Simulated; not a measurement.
# YAlRh (Pnma): from the first guess to the electronic structure

Aim: bring YAlRh (Pnma) to zero pressure, then compute its bands, density of states and charges.

Computed with an electronic-structure code (DFT PBE, scalar-relativistic, plane waves, PAW, unless a step's input says otherwise).

**Measured values to compare with.**

All the values come from arc-melted polycrystalline material, found to be single-phase by powder X-ray diffraction [1]. A Rietveld fit gives a = 6.8535 ± 0.0007 Å, b = 4.1786 ± 0.0004 Å and c = 7.9286 ± 0.0008 Å [1]. The cell is in the standard Pnma setting, with b the short axis.

Resistivity and heat capacity show superconductivity with a transition temperature of about 0.9 K, and the heat-capacity jump is reported as consistent with weak-coupling BCS behaviour [1].

A fit of C = γT + βT³ to low-temperature relaxation calorimetry gives γ = 6.1 ± 0.1 mJ/(mol K²) [1]. This coefficient includes the electron–phonon enhancement, so a bare band-structure density of states should give a smaller one.

The Debye temperature derived from the same fit is printed as 197 ± 1 K, from a formula meant to count every atom in YRhAl [1]. The printed β reproduces that figure only if a single atom is counted; with the three atoms of YRhAl it gives about 284 K, which is the value to set against a Debye temperature calculated for all atoms.

Sources

[1] "Superconductivity in the intermetallic compound YRhAl" (2004, arXiv:cond-mat/0406109)

Compared below:

From “Superconductivity in the intermetallic compound YRhAl”, 2004, arxiv:cond-mat/0406109, for a powder of YAlRh: lattice constant a 6.8535 ± 0.0007 Å; lattice constant c 7.9286 ± 0.0008 Å.

The runs below are set against these values where they give the same quantity.

## Step 1: The starting structure

It takes space group Pnma (No. 62, orthorhombic). Conventional cell: a = 6.853 Å, b = 4.179 Å, c = 7.929 Å, α = 90.00°, β = 90.00°, γ = 90.00°. Y (site symmetry m) is surrounded by 5 Rh at 2.84 to 2.97 Å and 6 Al at 3.09 to 3.35 Å. Al (site symmetry m) is surrounded by 4 Rh at 2.59 to 2.68 Å and 2 Al at 2.94 Å. Rh (site symmetry m) has 4 Al at 2.59 to 2.68 Å and 5 Y at 2.84 to 2.97 Å as nearest neighbours.

Structure file:

```
CELL_PARAMETERS angstrom
6.85350 0.00000 0.00000
0.00000 4.17860 0.00000
0.00000 0.00000 7.92860
ATOMIC_POSITIONS crystal
Y 0.53743 0.25000 0.82039
Y 0.46257 0.75000 0.17961
Y 0.96257 0.75000 0.32039
Y 0.03743 0.25000 0.67961
Al 0.63465 0.25000 0.44018
Al 0.36535 0.75000 0.55982
Al 0.86535 0.75000 0.94018
Al 0.13465 0.25000 0.05982
Rh 0.76373 0.25000 0.12120
Rh 0.23627 0.75000 0.87880
Rh 0.73627 0.75000 0.62120
Rh 0.26373 0.25000 0.37880
```

## Step 2: Relaxing cell and atoms

The input, input.yaml:

```yaml
crystal:
  lattice:
    - [6.8535, 0.0, 0.0]
    - [0.0, 4.1786, 0.0]
    - [0.0, 0.0, 7.9286]
  atoms:
    - { symbol: "Y", position: [0.53742531, 0.25, 0.82038515] }
    - { symbol: "Y", position: [0.46257469, 0.75, 0.17961485] }
    - { symbol: "Y", position: [0.96257469, 0.75, 0.32038515] }
    - { symbol: "Y", position: [0.03742531, 0.25, 0.67961485] }
    - { symbol: Al, position: [0.63465306, 0.25, 0.44017568] }
    - { symbol: Al, position: [0.36534694, 0.75, 0.55982432] }
    - { symbol: Al, position: [0.86534694, 0.75, 0.94017568] }
    - { symbol: Al, position: [0.13465306, 0.25, 0.05982432] }
    - { symbol: Rh, position: [0.76372579, 0.25, 0.12119836] }
    - { symbol: Rh, position: [0.23627421, 0.75, 0.87880164] }
    - { symbol: Rh, position: [0.73627421, 0.75, 0.62119836] }
    - { symbol: Rh, position: [0.26372579, 0.25, 0.37880164] }
basis:
  ecutwfc: 420
  ecutrho_ratio: 4
kpoints:
  mp_grid: { grid: [6, 8, 4] }
hamiltonian:
  xc: pbe
scf:
  occupations: { method: gaussian, width: 0.05 }
output:
  forces: true
  stress: true
  eigenvalues: true
relax:
  f_tol: 0.01
  max_steps: 60
  cell: { stress_tol: 0.04 }
```

Launch:

```bash
$ dft run input.yaml --threads 4 --pin off --max-ram 10240MiB --backend cpu --events-out ev --progress --plain --runs-dir out
```

The program printed:

```text
Warning: RAYON_NUM_THREADS=4 ignored (pool sized by the plan → 4); use --threads N
Engine: dft, aarch64-unknown-linux-gnu
Pseudopotentials: kind: paw
Pseudopotential: Y, paw, valence charge 11, recommended cutoff 420 eV (normal), Y.paw
Pseudopotential: Al, paw, valence charge 3, recommended cutoff 420 eV (normal), Al.paw
Pseudopotential: Rh, paw, valence charge 17, recommended cutoff 420 eV (normal), Rh.paw
Functional definition: PBE
  parameter kappa = 0.804
  parameter beta = 0.06672455060314922
  exchange = pbe_x(kappa = kappa, mu = beta*pi^2/3)
  correlation = pbe_c(beta = beta)
Crystal: 12 atoms, lattice volume = 227.060 Å³
Basis set: ecut = 420 eV, 4417 PW (Γ), exchange–correlation on 96×60×108 points (8 copies of the dense FFT grid, shifted against one another)
Bands: 75, of which v1, the nominal top of the filled ones, is band 62 counted from 1 (61 counted from 0)
Symmetry: 8 space group operations
Space group: Pnma (ITA 62), of the structure as read, at distance tolerance 6.1e-5 Å
k-points: 60 of 192
Non-local potential: Y, projectors of the file, l = 0: 3, l = 1: 2, l = 2: 2, l = 3: 1
Non-local potential: Al, projectors of the file, l = 0: 2, l = 1: 2, l = 2: 1
Non-local potential: Rh, projectors of the file, l = 0: 3, l = 1: 2, l = 2: 2, l = 3: 1
PAW form: soft (Blöchl's): semilocal exchange-correlation on the pseudo side does not see the compensation charge
PAW one-centre angular grid: Y, 590 points (default); XC on 64 Gauss nodes
PAW one-centre angular grid: Al, 110 points (default); XC on 64 Gauss nodes
PAW one-centre angular grid: Rh, 590 points (default); XC on 64 Gauss nodes
Initial density: superposition of atomic densities (neutral atoms: chi_scale 0, normalization atom), corrected by the library's trained network
Initial wavefunctions: pseudopotential atomic-orbital guess
Functional: x = pbe(κ = 0.804, μ = 0.2195149727645171), c = pbe(β = 0.06672455060314922)
SCF iter   1: F=—  HF=-43167.104114 eV  |F-HF|=—  |Δ(HF+E_count)|=         —  Δρ=3.02e-3  dr2=2.70e-2  ethr=1.77e-3  ⟨swp⟩=6.0  Hψ=16796  notcnv=0  defer=9
preconditioner: auto → Kerker (q_TF=auto, 2.467 Å⁻¹)  [metal: Δε(μ)=0.010 eV  Ē_g=10.127 eV  σ=0.050 eV  W_gap=0.11  n_scr=60 (ndim 8)  ℏωp=22.6 eV  f_vac=0.000  D(μ)=8.00/eV (n_scr^D=68)]
SCF iter   2: F=—  HF=-43167.103420 eV  |F-HF|=—  |Δ(HF+E_count)|=   6.94e-4  Δρ=1.69e-3  dr2=1.20e-2  ethr=2.18e-5  ⟨swp⟩=1.9  Hψ=6109  notcnv=0  defer=54
SCF iter   3: F=—  HF=-43167.101437 eV  |F-HF|=—  |Δ(HF+E_count)|=   1.98e-3  Δρ=3.84e-4  dr2=4.37e-4  ethr=9.65e-6  ⟨swp⟩=2.0  Hψ=5949  notcnv=0  defer=54
SCF iter   4: F=—  HF=-43167.101350 eV  |F-HF|=—  |Δ(HF+E_count)|=   8.74e-5  Δρ=1.67e-4  dr2=8.54e-5  ethr=3.53e-7  ⟨swp⟩=2.0  Hψ=5751  notcnv=0  defer=54
SCF iter   5: F=—  HF=-43167.101502 eV  |F-HF|=—  |Δ(HF+E_count)|=   1.52e-4  Δρ=4.01e-5  dr2=3.33e-6  ethr=6.88e-8  ⟨swp⟩=2.0  Hψ=5880  notcnv=0  defer=54
SCF iter   6: F=—  HF=-43167.101502 eV  |F-HF|=—  |Δ(HF+E_count)|=   6.66e-8  Δρ=9.97e-6  dr2=1.95e-7  ethr=2.69e-9  ⟨swp⟩=2.0  Hψ=5956  notcnv=0  defer=54
SCF iter   7: F=-43167.101502 eV  HF=-43167.101502 eV  |F-HF|=6.47e-9  |Δ(HF+E_count)|=   3.24e-8  Δρ=3.86e-6  dr2=2.11e-8  ethr=8.06e-11  ⟨swp⟩=8.4  Hψ=15579  notcnv=0
SCF 1 converged in 7 iterations: F = -43167.101502 eV  dr2 = 2.11e-8
relax step   1: F+E_penalty+E_count = -43167.10150222 eV  Δ(F+E_penalty+E_count) = +0.000e0 eV  max|allowed force component| = 6.219e-2 eV/Å  Δτ_max = 0.0000 Å  P = +2.226 GPa  Ω = 227.060 Å³  (7 SCF iters, dr2 threshold 1.00e-7 eV, accepted)
[... 13 lines left out ...]
relax step   2: F+E_penalty+E_count = -43167.09700359 eV  Δ(F+E_penalty+E_count) = +4.499e-3 eV  max|allowed force component| = 5.247e-2 eV/Å  Δτ_max = 0.0385 Å  P = -2.217 GPa  Ω = 236.824 Å³  energy of the carried Pulay correction = -2.571e-3 eV  (6 SCF iters, dr2 threshold 1.20e-6 eV, rejected (line search))
[... 14 lines left out ...]
relax step   3: F+E_penalty+E_count = -43167.13694604 eV  Δ(F+E_penalty+E_count) = -3.544e-2 eV  max|allowed force component| = 1.917e-2 eV/Å  Δτ_max = 0.0174 Å  P = +0.068 GPa  Ω = 231.505 Å³  energy of the carried Pulay correction = -1.184e-3 eV  (9 SCF iters, accepted)
[... 11 lines left out ...]
relax step   4: F+E_penalty+E_count = -43167.13790882 eV  Δ(F+E_penalty+E_count) = -9.628e-4 eV  max|allowed force component| = 1.065e-2 eV/Å  Δτ_max = 0.0101 Å  P = +0.030 GPa  Ω = 231.588 Å³  energy of the carried Pulay correction = -1.206e-3 eV  (6 SCF iters, dr2 threshold 3.98e-8 eV, accepted)
[... 10 lines left out ...]
relax step   5: F+E_penalty+E_count = -43167.13800866 eV  Δ(F+E_penalty+E_count) = -9.983e-5 eV  max|allowed force component| = 2.345e-3 eV/Å  Δτ_max = 0.0031 Å  P = +0.006 GPa  Ω = 231.642 Å³  energy of the carried Pulay correction = -1.220e-3 eV  (6 SCF iters, dr2 threshold 7.09e-9 eV, accepted)
[... 11 lines left out ...]
relax step   6: F+E_penalty+E_count = -43167.13925720 eV  Δ(F+E_penalty+E_count) = -1.249e-3 eV  max|allowed force component| = 2.324e-3 eV/Å  Δτ_max = 0.0000 Å  P = +0.008 GPa  Ω = 231.642 Å³  stress off target by 2.18e-2 GPa  SCF on the basis re-selected at this cell (its energy is not comparable with the rows above)  (6 SCF iters)
basis re-selected at this cell: Δ(F+E_penalty+E_count) = -1.249e-3 eV, ΔP = +0.002 GPa vs the last step (what re-selecting the basis moved, of the pressure what is left beyond the Pulay correction that the steps carried, after the strain that the cell walked since its last selection, with what the two solves' SCF thresholds leave and, on support functions, any second-order correction that the steps lacked; it is no measure of the basis error at this ecutwfc). This SCF's stress stands 2.18e-2 GPa from its target on what of the cell is left free (relax.cell.stress_tol is 4.00e-2 GPa) and its largest allowed force component is 2.32e-3 eV/Å (relax.f_tol is 1.00e-2 eV/Å): within both
SCF converged after 6 iterations
Free energy (F): -43167.139257 eV
Harris-Foulkes:  -43167.139257 eV  (|F-HF|=1.46e-11)
Internal energy: -43167.127842 eV  (E = F + TS)
E sigma→0 (E₀):  -43167.133550 eV
Entropy (-TS):   -0.011415 eV (-0.951 meV/atom)
Fermi energy:    12.755571 eV
--- Per-component energies (eV) ---
  E_band       = -1185.400841
  E_kinetic    = 3618.570963
  E_local      = -12178.583201  (includes V_loc(G=0)·N_el)
  E_nonlocal   = 1665.091546
  E_hartree    = 4531.592267
  E_xc         = -1745.947641
  E_vxc        = -2034.289509  (∫ρ·V_xc dr)
  E_paw        = -27522.674686  (= ΣΔE_a)
  E_vpaw       = -1319.378783  (= ΣTr[D̂ρ^β])
  E_aug_tail   = 0.003552  (compensation charges beyond the density's cutoff)
  E_ewald      = -11535.180642
  E_smearing   = -0.011415  (= −TS)
  E_closure    = -0.000000  (closes the sum)
  Σ components = -43167.139257   (vs F -43167.139257, Δ=0.00e0)
--- Forces (eV/Å), atoms counted from 1 ---
  atom   1  Y      0.00008067    -0.00000000     0.00034234
  atom   2  Y     -0.00008067     0.00000000    -0.00034234
  atom   3  Y     -0.00008067     0.00000000     0.00034234
  atom   4  Y      0.00008067    -0.00000000    -0.00034234
  atom   5  Al     0.00064592    -0.00000000    -0.00063021
  atom   6  Al    -0.00064592     0.00000000     0.00063021
  atom   7  Al    -0.00064592     0.00000000    -0.00063021
  atom   8  Al     0.00064592    -0.00000000     0.00063021
  atom   9  Rh    -0.00232400    -0.00000000     0.00086139
  atom  10  Rh     0.00232400     0.00000000    -0.00086139
  atom  11  Rh     0.00232400     0.00000000     0.00086139
  atom  12  Rh    -0.00232400    -0.00000000    -0.00086139
  max |Σ_I F_I| component: 4.55e-18 eV/Å
--- Stress (GPa, compression-positive) ---
        0.008739       0.000000       0.000000
        0.000000       0.021767      -0.000000
        0.000000      -0.000000      -0.005809
  P = ⅓ Tr σ = 0.0082 GPa (0.082 kbar)
--- Band table (eV; the first three rows and the last of 60) ---
  k-point 0: bands = ["-65.2530", "-65.2530", "-65.2529", "-65.2529", "-33.1995", "-33.1977", "-33.1972", "-33.1966", "-33.1738", "-33.1716", "-33.1705", "-33.1699", "-33.1698", "-33.1697", "-33.1696", "-33.1696", "-29.5316", "-29.5072", "-29.5055", "-29.4895", "-9.7223", "-9.7137", "-9.6977", "-9.6699", "-9.5754", "-9.5553", "-9.5346", "-9.5183", "-9.4961", "-9.4694", "-9.4231", "-9.4102", "4.8057", "6.1584", "7.6311", "7.7072", "8.4868", "9.2528", "9.2638", "9.3028", "9.5933", "9.6257", "9.8155", "9.8524", "9.9160", "9.9701", "10.0465", "10.0614", "10.2780", "10.3572", "10.4539", "10.5750", "10.6459", "10.6622", "10.7682", "10.9539", "11.0463", "11.1637", "11.9185", "12.1766", "12.6284", "13.0220", "13.0752", "13.5249", "14.2483", "14.3605", "14.4437", "14.5845", "14.6030", "14.6088", "15.0303", "15.5564", "15.6278", "15.9730", "16.1846"]
[... 3 lines left out ...]
--- Relaxed structure (5 steps of the walk, 4 accepted, 1 SCFs on fresh bases) ---
  F+E_penalty+E_count = -43167.13925720 eV   max|allowed force component| = 2.324e-3 eV/Å   (the final SCF, on the basis selected at the relaxed cell)
  cell:  # Å, volume = 231.6422 Å³
    - [6.891663901534033, -2.5016439492451985e-34, -4.3271603602659675e-34]
    - [-1.6901500613960273e-34, 4.22179462086391, -1.3191414810977873e-34]
    - [-5.005956610841869e-34, -2.5029783054209344e-34, 7.961530772557731]
  atoms:
    - { symbol: Y, position: [0.5350498970500625, 0.25000000000000006, 0.819379574132773] }
    - { symbol: Y, position: [0.4649501029499376, 0.7500000000000001, 0.18062042586722726] }
    - { symbol: Y, position: [0.9649501029499375, 0.7500000000000001, 0.3193795741327728] }
    - { symbol: Y, position: [0.035049897050062416, 0.25000000000000006, 0.6806204258672274] }
    - { symbol: Al, position: [0.6376770563522757, 0.25000000000000006, 0.4388378665288312] }
    - { symbol: Al, position: [0.3623229436477244, 0.7500000000000001, 0.5611621334711691] }
    - { symbol: Al, position: [0.8623229436477243, 0.7500000000000001, 0.9388378665288314] }
    - { symbol: Al, position: [0.13767705635227562, 0.25000000000000006, 0.06116213347116885] }
    - { symbol: Rh, position: [0.7670188181320238, 0.25000000000000006, 0.11950855600252987] }
    - { symbol: Rh, position: [0.23298118186797626, 0.7500000000000001, 0.8804914439974703] }
    - { symbol: Rh, position: [0.7329811818679763, 0.7500000000000001, 0.61950855600253] }
    - { symbol: Rh, position: [0.2670188181320238, 0.25000000000000006, 0.38049144399747026] }
```

Wall time 1.8 min (4 threads of Arm Neoverse V1, shared host); peak memory 1.2 GiB.

The steps of the relaxation:

```csv
step,energy from step 1 (meV/atom),largest force component (eV/Å),pressure (GPa),volume (Å³/atom)
1,0.0,0.062,2.23,18.922
2,0.4,0.052,-2.22,19.735
3,-3.0,0.019,0.07,19.292
4,-3.0,0.011,0.03,19.299
5,-3.0,0.002,0.01,19.304
6,-3.1,0.002,0.01,19.304
```

Step 1 is the start. Step 2 was tried and not accepted. Step 6 repeats the geometry before it on a plane-wave basis chosen anew for the final cell, which shifts the energy by -0.1 meV/atom.

This gives: volume 19.304 Å³/atom, pressure 0.01 GPa, metallic.

## Step 3: The cell, before and after

The cell before and after:

| cell as typed | before | after | change |
| --- | --- | --- | --- |
| a (Å) | 6.854 | 6.892 | +0.6 % |
| b (Å) | 4.179 | 4.222 | +1.0 % |
| c (Å) | 7.929 | 7.962 | +0.4 % |
| volume (Å³/atom) | 18.922 | 19.304 | +2.0 % |
| shortest distance (Å) | 2.588 | 2.596 | +0.3 % |
| space group | Pnma | Pnma | same |

(Part 1 of 2 ends here.)
